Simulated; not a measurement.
# MoS2: a line through a two-coordinate scan

One line of a two-coordinate grid on MoS2 (R3m, No. 160; 3 atoms in the cell): lattice constant a (and b) is varied, at lattice constant c = 15.13 Å.

Method: DFT LDA+D3(BJ), scalar-relativistic, plane waves, PAW.

1 further run of the same task is left out (set aside as unsound or not needed).

**1. The starting structure**

The structure is trigonal, space group R3m (No. 160). Conventional cell: a = 3.094 Å, b = 3.094 Å, c = 16.966 Å, α = 90.00°, β = 90.00°, γ = 120.00°. Around Mo (site symmetry 3m) lie 6 S at 2.37 Å. S (site symmetry 3m) is surrounded by 3 Mo at 2.37 Å.

Coordinates:

```xyz
3
Lattice="1.5469 0.8931 5.6553 -1.5469 0.8931 5.6553 0.0000 -1.7862 5.6553" Properties=species:S:1:pos:R:3 pbc="T T T"
Mo    0.0000    0.0000    0.0011
S     0.0000    0.0000   12.8631
S     0.0000    0.0000    9.7566
```

This cell was relaxed beforehand with the same method: volume 15.63 Å³/atom, gap on the mesh 0.35 eV.

**2. Plan of the line**

The energy is mapped over the lattice constants a and c of the conventional cell.

- lattice constant a (and b): 5 values from 3.001 to 3.187 Å
- lattice constant c: 5 values from 13.30 to 20.63 Å

Nothing else is relaxed (fractional coordinates fixed). Energies count from the relaxed crystal. Points are written as (first, second).

**3. The run at (3.001 Å, 15.13 Å)**

input.yaml reads:

```yaml
crystal:
  lattice:
    - [1.5005, 0.8663140789, 5.0445666667]
    - [-1.5005, 0.8663140789, 5.0445666667]
    - [0.0, -1.7326281578, 5.0445666667]
  atoms:
    - { symbol: Mo, position: [6.75998e-05, 6.75998e-05, 6.75998e-05] }
    - { symbol: S, position: [0.7581661549, 0.7581661549, 0.7581661549] }
    - { symbol: S, position: [0.5750662452, 0.5750662452, 0.5750662452] }
basis:
  ecutwfc: 420
kpoints:
  mp_grid: { grid: [12, 12, 12] }
hamiltonian:
  xc: lda
  pseudopotentials: { kind: paw, paw: { folder: soft_1 } }
  dispersion: d3bj
scf:
  occupations: { method: gaussian, width: 0.03 }
output:
  forces: true
  stress: true
  eigenvalues: true
```

Started as:

```console
dft run input.yaml --threads 1 --pin off --max-ram 2048MiB --backend cpu --events-out ev --progress --plain --runs-dir out
```

The log of the run, shortened:

```text
Warning: <dir> the record states the generating functional pbe (its physics header spells it `PBE`), which answers neither for hamiltonian.xc's functional nor for the lda family's — results may be inconsistent (PPs are generated against a specific XC)
[...]
Warning: the engine holds no damping parameters fitted to this dispersion correction and functional, so the run takes those fitted to pbe (hamiltonian.dispersion, under Limitations)
Warning: RAYON_NUM_THREADS=1 ignored (pool sized by the plan → 1); use --threads N
[...]
Pseudopotentials: kind: paw
Pseudopotential: Mo, paw, valence charge 14, recommended cutoff 420 eV (normal), <dir>
Pseudopotential: S, paw, valence charge 6, recommended cutoff 420 eV (normal), <dir>
Functional definition: SPW92
[...]
Crystal: 3 atoms, lattice volume = 39.345 Å³
Basis set: ecut = 420 eV, 761 PW (Γ), FFT grids on a1−a3, a2−a3, a3
Bands: 17, of which v1, the nominal top of the filled ones, is band 13 counted from 1 (12 counted from 0)
Symmetry: 6 space group operations
Space group: R3m (ITA 160), of the structure as read, at distance tolerance 3.4e-5 Å
k-points: 189 of 1728 (time reversal used)
[...]
SCF iter   1: F=—  HF=-6585.940087 eV  |F-HF|=—  |Δ(HF+E_count)|=         —  Δρ=6.82e-2  dr2=2.25e0  ethr=3.10e-3  ⟨swp⟩=6.7  Hψ=20353  notcnv=0
[...]
SCF iter   8: F=-6585.115773 eV  HF=-6585.115773 eV  |F-HF|=2.56e-8  |Δ(HF+E_count)|=   4.80e-8  Δρ=7.81e-6  dr2=3.68e-8  ethr=3.85e-10  ⟨swp⟩=7.9  Hψ=16181  notcnv=0
[...]
SCF converged after 8 iterations
Free energy (F): -6585.115773 eV
[...]
E sigma→0 (E₀):  -6585.115612 eV
Entropy (-TS):   -0.000323 eV (-0.108 meV/atom)
Fermi energy:    17.252121 eV
[...]
--- Forces (eV/Å), atoms counted from 1 ---
  atom   1  Mo     0.00000000     0.00000000     0.04298537
  atom   2  S     -0.00000000     0.00000000     4.71513599
  atom   3  S      0.00000000    -0.00000000    -4.75810765
[...]
--- Stress (GPa, compression-positive) ---
       42.055947       0.000000       0.000000
        0.000000      42.055947       0.000000
        0.000000       0.000000      67.578122
  P = ⅓ Tr σ = 50.5633 GPa (505.633 kbar)
--- Band table (eV; the first three rows and the last of 189) ---
  k-point 0: bands = ["-44.7722", "-19.2403", "-18.7966", "-18.7966", "-0.4984", "3.3109", "7.2446", "11.7871", "11.7871", "13.2895", "13.2895", "15.3108", "17.3270", "18.5094", "18.5094", "20.0684", "20.0684"]
[...]
```

Wall time 23 s (1 thread of Arm Neoverse N1, shared host); peak memory 0.39 GiB.

That is 402 meV/atom from the zero.

**4. Point (3.047 Å, 15.13 Å)**

input.yaml: that of step 3 with these lines changed.

```diff
@@ -2,5 +2,5 @@
   lattice:
-    - [1.5005, 0.8663140789, 5.0445666667]
-    - [-1.5005, 0.8663140789, 5.0445666667]
-    - [0.0, -1.7326281578, 5.0445666667]
+    - [1.52375, 0.8797374727, 5.0445666667]
+    - [-1.52375, 0.8797374727, 5.0445666667]
+    - [0.0, -1.7594749454, 5.0445666667]
   atoms:
```

Started as:

```console
dft run input.yaml --threads 1 --pin off --max-ram 2048MiB --backend cpu --events-out ev --progress --plain --runs-dir out
```

The log of the run, shortened:

```text
Warning: <dir> the record states the generating functional pbe (its physics header spells it `PBE`), which answers neither for hamiltonian.xc's functional nor for the lda family's — results may be inconsistent (PPs are generated against a specific XC)
[...]
Warning: the engine holds no damping parameters fitted to this dispersion correction and functional, so the run takes those fitted to pbe (hamiltonian.dispersion, under Limitations)
Warning: RAYON_NUM_THREADS=1 ignored (pool sized by the plan → 1); use --threads N
[...]
Pseudopotentials: kind: paw
Pseudopotential: Mo, paw, valence charge 14, recommended cutoff 420 eV (normal), <dir>
Pseudopotential: S, paw, valence charge 6, recommended cutoff 420 eV (normal), <dir>
Functional definition: SPW92
[...]
Crystal: 3 atoms, lattice volume = 40.573 Å³
Basis set: ecut = 420 eV, 791 PW (Γ), FFT grids on a1−a3, a2−a3, a3
Bands: 17, of which v1, the nominal top of the filled ones, is band 13 counted from 1 (12 counted from 0)
Symmetry: 6 space group operations
Space group: R3m (ITA 160), of the structure as read, at distance tolerance 3.4e-5 Å
k-points: 189 of 1728 (time reversal used)
[...]
SCF iter   1: F=—  HF=-6586.177426 eV  |F-HF|=—  |Δ(HF+E_count)|=         —  Δρ=6.74e-2  dr2=2.15e0  ethr=3.10e-3  ⟨swp⟩=6.6  Hψ=20159  notcnv=0
[...]
SCF iter   8: F=-6585.394164 eV  HF=-6585.394164 eV  |F-HF|=3.27e-9  |Δ(HF+E_count)|=   6.01e-8  Δρ=7.48e-6  dr2=2.51e-8  ethr=3.85e-10  ⟨swp⟩=8.1  Hψ=16935  notcnv=0
[...]
SCF converged after 8 iterations
Free energy (F): -6585.394164 eV
[...]
E sigma→0 (E₀):  -6585.394074 eV
Entropy (-TS):   -0.000179 eV (-0.060 meV/atom)
Fermi energy:    16.563039 eV
[...]
--- Forces (eV/Å), atoms counted from 1 ---
  atom   1  Mo     0.00000000    -0.00000000     0.04427020
  atom   2  S      0.00000000    -0.00000000     4.08442489
  atom   3  S     -0.00000000     0.00000000    -4.12868869
[...]
--- Stress (GPa, compression-positive) ---
       30.770242      -0.000000       0.000000
        0.000000      30.770242      -0.000000
        0.000000      -0.000000      57.801672
  P = ⅓ Tr σ = 39.7807 GPa (397.807 kbar)
--- Band table (eV; the first three rows and the last of 189) ---
  k-point 0: bands = ["-45.4181", "-19.8211", "-19.4742", "-19.4742", "-0.9084", "2.8218", "6.8385", "11.2036", "11.2036", "12.6522", "12.6522", "14.9013", "16.7777", "17.7677", "17.7677", "19.3002", "19.3002"]
[...]
```

Wall time 23 s (1 thread of Arm Neoverse N1, shared host); peak memory 0.39 GiB.

On the map this point reads 309 meV/atom.

**5. Point (3.094 Å, 15.13 Å)**

input.yaml: that of step 4 with these lines changed.

```diff
@@ -2,5 +2,5 @@
   lattice:
-    - [1.52375, 0.8797374727, 5.0445666667]
-    - [-1.52375, 0.8797374727, 5.0445666667]
-    - [0.0, -1.7594749454, 5.0445666667]
+    - [1.5469324036, 0.8931218396, 5.0445666667]
+    - [-1.5469324036, 0.8931218396, 5.0445666667]
+    - [0.0, -1.7862436792, 5.0445666667]
   atoms:
```

Started as:

```console
dft run input.yaml --threads 1 --pin off --max-ram 2048MiB --backend cpu --events-out ev --progress --plain --runs-dir out
```

The log of the run, shortened:

```text
Warning: <dir> the record states the generating functional pbe (its physics header spells it `PBE`), which answers neither for hamiltonian.xc's functional nor for the lda family's — results may be inconsistent (PPs are generated against a specific XC)
[...]
Warning: the engine holds no damping parameters fitted to this dispersion correction and functional, so the run takes those fitted to pbe (hamiltonian.dispersion, under Limitations)
Warning: RAYON_NUM_THREADS=1 ignored (pool sized by the plan → 1); use --threads N
[...]
Pseudopotentials: kind: paw
Pseudopotential: Mo, paw, valence charge 14, recommended cutoff 420 eV (normal), <dir>
Pseudopotential: S, paw, valence charge 6, recommended cutoff 420 eV (normal), <dir>
Functional definition: SPW92
[...]
Crystal: 3 atoms, lattice volume = 41.817 Å³
Basis set: ecut = 420 eV, 821 PW (Γ), FFT grids on a1−a3, a2−a3, a3
Bands: 17, of which v1, the nominal top of the filled ones, is band 13 counted from 1 (12 counted from 0)
Symmetry: 6 space group operations
Space group: R3m (ITA 160), of the structure as read, at distance tolerance 3.5e-5 Å
k-points: 189 of 1728 (time reversal used)
[...]
SCF iter   1: F=—  HF=-6586.346334 eV  |F-HF|=—  |Δ(HF+E_count)|=         —  Δρ=6.68e-2  dr2=2.10e0  ethr=3.10e-3  ⟨swp⟩=6.5  Hψ=20037  notcnv=0
[...]
SCF iter   8: F=-6585.593497 eV  HF=-6585.593497 eV  |F-HF|=5.36e-9  |Δ(HF+E_count)|=   2.93e-8  Δρ=3.89e-6  dr2=6.95e-9  ethr=3.85e-10  ⟨swp⟩=7.6  Hψ=16459  notcnv=0
[...]
SCF converged after 8 iterations
Free energy (F): -6585.593497 eV
[...]
E sigma→0 (E₀):  -6585.593407 eV
Entropy (-TS):   -0.000181 eV (-0.060 meV/atom)
Fermi energy:    15.916523 eV
[...]
--- Forces (eV/Å), atoms counted from 1 ---
  atom   1  Mo     0.00000000    -0.00000000     0.04349425
  atom   2  S      0.00000000     0.00000000     3.53279226
  atom   3  S      0.00000000    -0.00000000    -3.57629921
[...]
--- Stress (GPa, compression-positive) ---
       20.816889       0.000000       0.000000
        0.000000      20.816889      -0.000000
        0.000000      -0.000000      49.448418
  P = ⅓ Tr σ = 30.3607 GPa (303.607 kbar)
--- Band table (eV; the first three rows and the last of 189) ---
  k-point 0: bands = ["-46.0428", "-20.3871", "-20.1232", "-20.1232", "-1.3008", "2.3537", "6.4557", "10.6463", "10.6463", "12.0473", "12.0473", "14.4962", "16.2422", "17.0623", "17.0623", "18.5686", "18.5686"]
[...]
```

Run time: 24 s. Hardware: 1 thread of Arm Neoverse N1, shared host; peak memory 0.4 GiB.

On the map this point reads 243 meV/atom.

**6. A run with other settings**

input.yaml: that of step 5 with these lines changed.

```diff
@@ -19,5 +19,9 @@
   occupations: { method: gaussian, width: 0.03 }
+  max_iter: 50
 output:
   forces: true
+  eigenvalues: true
   stress: true
-  eigenvalues: true
+magnetization:
+  spin_polarized: true
+  initial_magnetization: 15
```

Started as:

```console
dft run input.yaml --threads 1 --pin off --max-ram 2048MiB --backend cpu --events-out ev --progress --plain --runs-dir out
```

The log of the run, shortened:

```text
Warning: <dir> the record states the generating functional pbe (its physics header spells it `PBE`), which answers neither for hamiltonian.xc's functional nor for the lda family's — results may be inconsistent (PPs are generated against a specific XC)
[...]
Warning: where an SCF of this run starts from atoms to list the orders of its open shells, S (sites 1, 2, from 0) starts with 2.00 μB on its 3p shell, in the place of the 5.00 μB that the deck gives it: its open shells can hold no more by Hund's first rule. To start from spheres of the [...]
Warning: the engine holds no damping parameters fitted to this dispersion correction and functional, so the run takes those fitted to pbe (hamiltonian.dispersion, under Limitations)
Warning: RAYON_NUM_THREADS=1 ignored (pool sized by the plan → 1); use --threads N
[...]
Pseudopotentials: kind: paw
Pseudopotential: Mo, paw, valence charge 14, recommended cutoff 420 eV (normal), <dir>
Pseudopotential: S, paw, valence charge 6, recommended cutoff 420 eV (normal), <dir>
Functional definition: SPW92
[...]
Crystal: 3 atoms, lattice volume = 41.817 Å³
Basis set: ecut = 420 eV, 821 PW (Γ), FFT grids on a1−a3, a2−a3, a3
Bands: 25, of which v1, the nominal top of the filled ones, is band 13 counted from 1 (12 counted from 0)
Symmetry: 6 space group operations
[...]
SCF iter  12: F=-6585.593497 eV  HF=-6585.593497 eV  |F-HF|=1.81e-9  |Δ(HF+E_count)|=  9.38e-10  Δρ=7.50e-7 (↑7.50e-7 ↓7.31e-7)  dr2=2.04e-9  dr2_m=2.45e-13  M=0.000 μB ∫|m|=0.000 μB  ethr=2.91e-11  ⟨swp⟩=8.0  Hψ=42683  notcnv=0
[...]
WARN: the starting moments were not kept: the SCF closed with an absolute magnetisation of 3.6e-7 μB, where they sum to 15 μB in size (3 sites). That is at most 0.1 of that sum. Measured as dr2_m measures the in/out step, that magnetisation stands 1.5e-14 eV from none, at or under the [...]
SCF converged after 12 iterations
Magnetization: 0.0000 μB (13.0000 up, 13.0000 down)
Absolute magnetization: 0.0000 μB (∫|ρ↑−ρ↓|, with the PAW one-centre terms)
Spin contamination: 0.0000 ħ² per cell (⟨S²⟩ above its minimum at these occupations)
Per-site moments (μB) at R_I (Å): [(-3.807862475664925e-8, 0.9320400610704814), (8.726278363467779e-8, 0.9320400610704814), (8.903696136790472e-8, 0.9329435183944159)]
Free energy (F): -6585.593497 eV
[...]
E sigma→0 (E₀):  -6585.593407 eV
Entropy (-TS):   -0.000181 eV (-0.060 meV/atom)
Fermi energy:    15.916519 eV
[...]
--- Forces (eV/Å), atoms counted from 1 ---
  atom   1  Mo     0.00000000    -0.00000000     0.04351851
  atom   2  S      0.00000000     0.00000000     3.53278282
  atom   3  S      0.00000000    -0.00000000    -3.57630252
[...]
--- Stress (GPa, compression-positive) ---
       20.816762       0.000000       0.000000
        0.000000      20.816762      -0.000000
        0.000000      -0.000000      49.448313
  P = ⅓ Tr σ = 30.3606 GPa (303.606 kbar)
--- Band table (eV; the first three rows and the last of 378) ---
[... band rows left out ...]
[...]
```

Wall time 84 s (1 thread of Arm Neoverse N1, shared host); peak memory 0.56 GiB.

**7. Checking the result**

This run ends as converged, with warnings (dispersion damping borrowed, given moment on shells, pseudo functional mismatch). Its log warns: «<dir> the record states the generating functional pbe (its physics header spells it `PBE`) ...»

The suspect setting: magnetization.spin_polarized is true; magnetization.initial_magnetization is 15. The risk: unrealistic starting moment. The run ends with a total moment of 0.00 μB. Here it did no harm, as the sound run's energy shows (within 1 meV an atom).

The way back: delete magnetization.spin_polarized and magnetization.initial_magnetization (the default then holds).

| run | ending | energy change | pressure (GPa) | gap (eV) | force (eV/Å) | cycles | time |
| --- | --- | --- | --- | --- | --- | --- | --- |
| step 5 | converged | 0 | 30.4 | 0.00 | 3.58 | 8 | 24 s |
| altered | converged | 0.0 meV/atom | 30.4 | 0.00 | 3.58 | 12 | 84 s |

With the changed spin polarisation the energy stays within 0.5 meV/atom: no moment survives, so both runs end on the same non-magnetic state.

**8. Grid point (3.140 Å, 15.13 Å)**

input.yaml: that of step 5 with these lines changed.

```diff
@@ -2,5 +2,5 @@
   lattice:
-    - [1.5469324036, 0.8931218396, 5.0445666667]
-    - [-1.5469324036, 0.8931218396, 5.0445666667]
-    - [0.0, -1.7862436792, 5.0445666667]
+    - [1.57015, 0.9065265252, 5.0445666667]
+    - [-1.57015, 0.9065265252, 5.0445666667]
+    - [0.0, -1.8130530503, 5.0445666667]
   atoms:
```

Started as:

```console
dft run input.yaml --threads 1 --pin off --max-ram 2048MiB --backend cpu --events-out ev --progress --plain --runs-dir out
```

The log of the run, shortened:

```text
Warning: <dir> the record states the generating functional pbe (its physics header spells it `PBE`), which answers neither for hamiltonian.xc's functional nor for the lda family's — results may be inconsistent (PPs are generated against a specific XC)
[...]
Warning: the engine holds no damping parameters fitted to this dispersion correction and functional, so the run takes those fitted to pbe (hamiltonian.dispersion, under Limitations)
Warning: RAYON_NUM_THREADS=1 ignored (pool sized by the plan → 1); use --threads N
[...]
Pseudopotentials: kind: paw
Pseudopotential: Mo, paw, valence charge 14, recommended cutoff 420 eV (normal), <dir>
Pseudopotential: S, paw, valence charge 6, recommended cutoff 420 eV (normal), <dir>
Functional definition: SPW92
[...]
Crystal: 3 atoms, lattice volume = 43.082 Å³
Basis set: ecut = 420 eV, 833 PW (Γ), FFT grids on a1−a3, a2−a3, a3
Bands: 17, of which v1, the nominal top of the filled ones, is band 13 counted from 1 (12 counted from 0)
Symmetry: 6 space group operations
Space group: R3m (ITA 160), of the structure as read, at distance tolerance 3.5e-5 Å
k-points: 189 of 1728 (time reversal used)
[...]
SCF iter   1: F=—  HF=-6586.453750 eV  |F-HF|=—  |Δ(HF+E_count)|=         —  Δρ=6.65e-2  dr2=2.11e0  ethr=3.10e-3  ⟨swp⟩=6.3  Hψ=19922  notcnv=0
[...]
SCF iter   8: F=-6585.722426 eV  HF=-6585.722426 eV  |F-HF|=3.36e-9  |Δ(HF+E_count)|=   2.65e-8  Δρ=3.33e-6  dr2=4.59e-9  ethr=3.85e-10  ⟨swp⟩=7.7  Hψ=16199  notcnv=0
[...]
SCF converged after 8 iterations
Free energy (F): -6585.722426 eV
[...]
E sigma→0 (E₀):  -6585.722341 eV
Entropy (-TS):   -0.000170 eV (-0.057 meV/atom)
Fermi energy:    15.298046 eV
[...]
--- Forces (eV/Å), atoms counted from 1 ---
  atom   1  Mo     0.00000000     0.00000000     0.04321867
  atom   2  S     -0.00000000     0.00000000     3.03203513
  atom   3  S      0.00000000    -0.00000000    -3.07526026
[...]
--- Stress (GPa, compression-positive) ---
       12.064639       0.000000       0.000000
        0.000000      12.064639       0.000000
        0.000000       0.000000      42.108498
  P = ⅓ Tr σ = 22.0793 GPa (220.793 kbar)
--- Band table (eV; the first three rows and the last of 189) ---
  k-point 0: bands = ["-46.6464", "-20.9375", "-20.7456", "-20.7456", "-1.6782", "1.9030", "6.0929", "10.1133", "10.1133", "11.4714", "11.4714", "14.0945", "15.7165", "16.3878", "16.3878", "17.8677", "17.8677"]
[...]
```

Wall time 24 s (1 thread of Arm Neoverse N1, shared host); peak memory 0.4 GiB.

Energy on the map's scale: 200 meV/atom.

(Part 1 of 2 ends here.)
